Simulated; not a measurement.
# ZnO2: the cost of one run

Computed with an electronic-structure code (DFT PBEsol, scalar-relativistic, plane waves, PAW, unless a step's input says otherwise).

## Step 1: The system as given

It takes space group P2_12_12_1 (No. 19, orthorhombic). The conventional cell has a = 3.201 Å, b = 3.923 Å, c = 9.994 Å, α = 90.00°, β = 90.00°, γ = 90.00°. Zn (site symmetry 1) is surrounded by 6 O at 2.11 to 2.15 Å. Around O (site symmetry 1) lie 1 O at 1.50 Å and 3 Zn at 2.11 to 2.14 Å. O (site symmetry 1) has 1 O at 1.50 Å and 3 Zn at 2.12 to 2.15 Å in its first shell of neighbours.

As a file:

```
Zn O
1.0
     3.20140    0.00000    0.00000
     0.00000    3.92274    0.00000
     0.00000    0.00000    9.99382
Zn O
4 8
Direct
  0.75927 0.57248 0.12754
  0.24073 0.07248 0.37246
  0.25927 0.92752 0.87246
  0.74073 0.42752 0.62754
  0.25816 0.23793 0.16808
  0.74184 0.73793 0.33192
  0.75816 0.26207 0.83192
  0.24184 0.76207 0.66808
  0.75828 0.57925 0.91526
  0.24172 0.07926 0.58474
  0.25827 0.92075 0.08474
  0.74172 0.42074 0.41526
```

The structure comes from the Materials Project (structure only).

(A quick probe on a coarse mesh, which set the mesh and smearing, is not shown.)

## Step 3: The relaxation

Contents of input.yaml:

```yaml
crystal:
  lattice:
    - [3.201396, 0.0, 0.0]
    - [0.0, 3.92274, 0.0]
    - [0.0, 0.0, 9.99382]
  atoms:
    - { symbol: Zn, position: [0.759268, 0.572476, 0.127539] }
    - { symbol: Zn, position: [0.240732, 0.072476, 0.372461] }
    - { symbol: Zn, position: [0.259268, 0.927524, 0.872461] }
    - { symbol: Zn, position: [0.740732, 0.427524, 0.627539] }
    - { symbol: O, position: [0.258163, 0.237927, 0.168083] }
    - { symbol: O, position: [0.741837, 0.737927, 0.331917] }
    - { symbol: O, position: [0.758163, 0.262073, 0.831917] }
    - { symbol: O, position: [0.241837, 0.762073, 0.668083] }
    - { symbol: O, position: [0.758275, 0.579255, 0.915259] }
    - { symbol: O, position: [0.241725, 0.079255, 0.584741] }
    - { symbol: O, position: [0.258275, 0.920745, 0.084741] }
    - { symbol: O, position: [0.741725, 0.420745, 0.415259] }
basis:
  ecutwfc: 420
kpoints:
  mp_grid: { grid: [8, 8, 4] }
hamiltonian:
  xc: pbesol
scf:
  occupations: { method: gaussian, width: 0.02 }
output:
  forces: true
  stress: true
  eigenvalues: true
relax:
  adjacent_minimum: "off"
  f_tol: 0.005
  max_steps: 80
  cell: { stress_tol: 0.05 }
```

Run with:

```console
$ dft run input.yaml --threads 2 --pin off --max-ram 5120MiB --backend cpu --events-out ev --progress --plain --runs-dir out
```

**Question.** How long does this run take on 2 threads of Arm Neoverse V1, shared host, and how much memory does it need?

About 5 min, with a peak of 0.67 GiB.
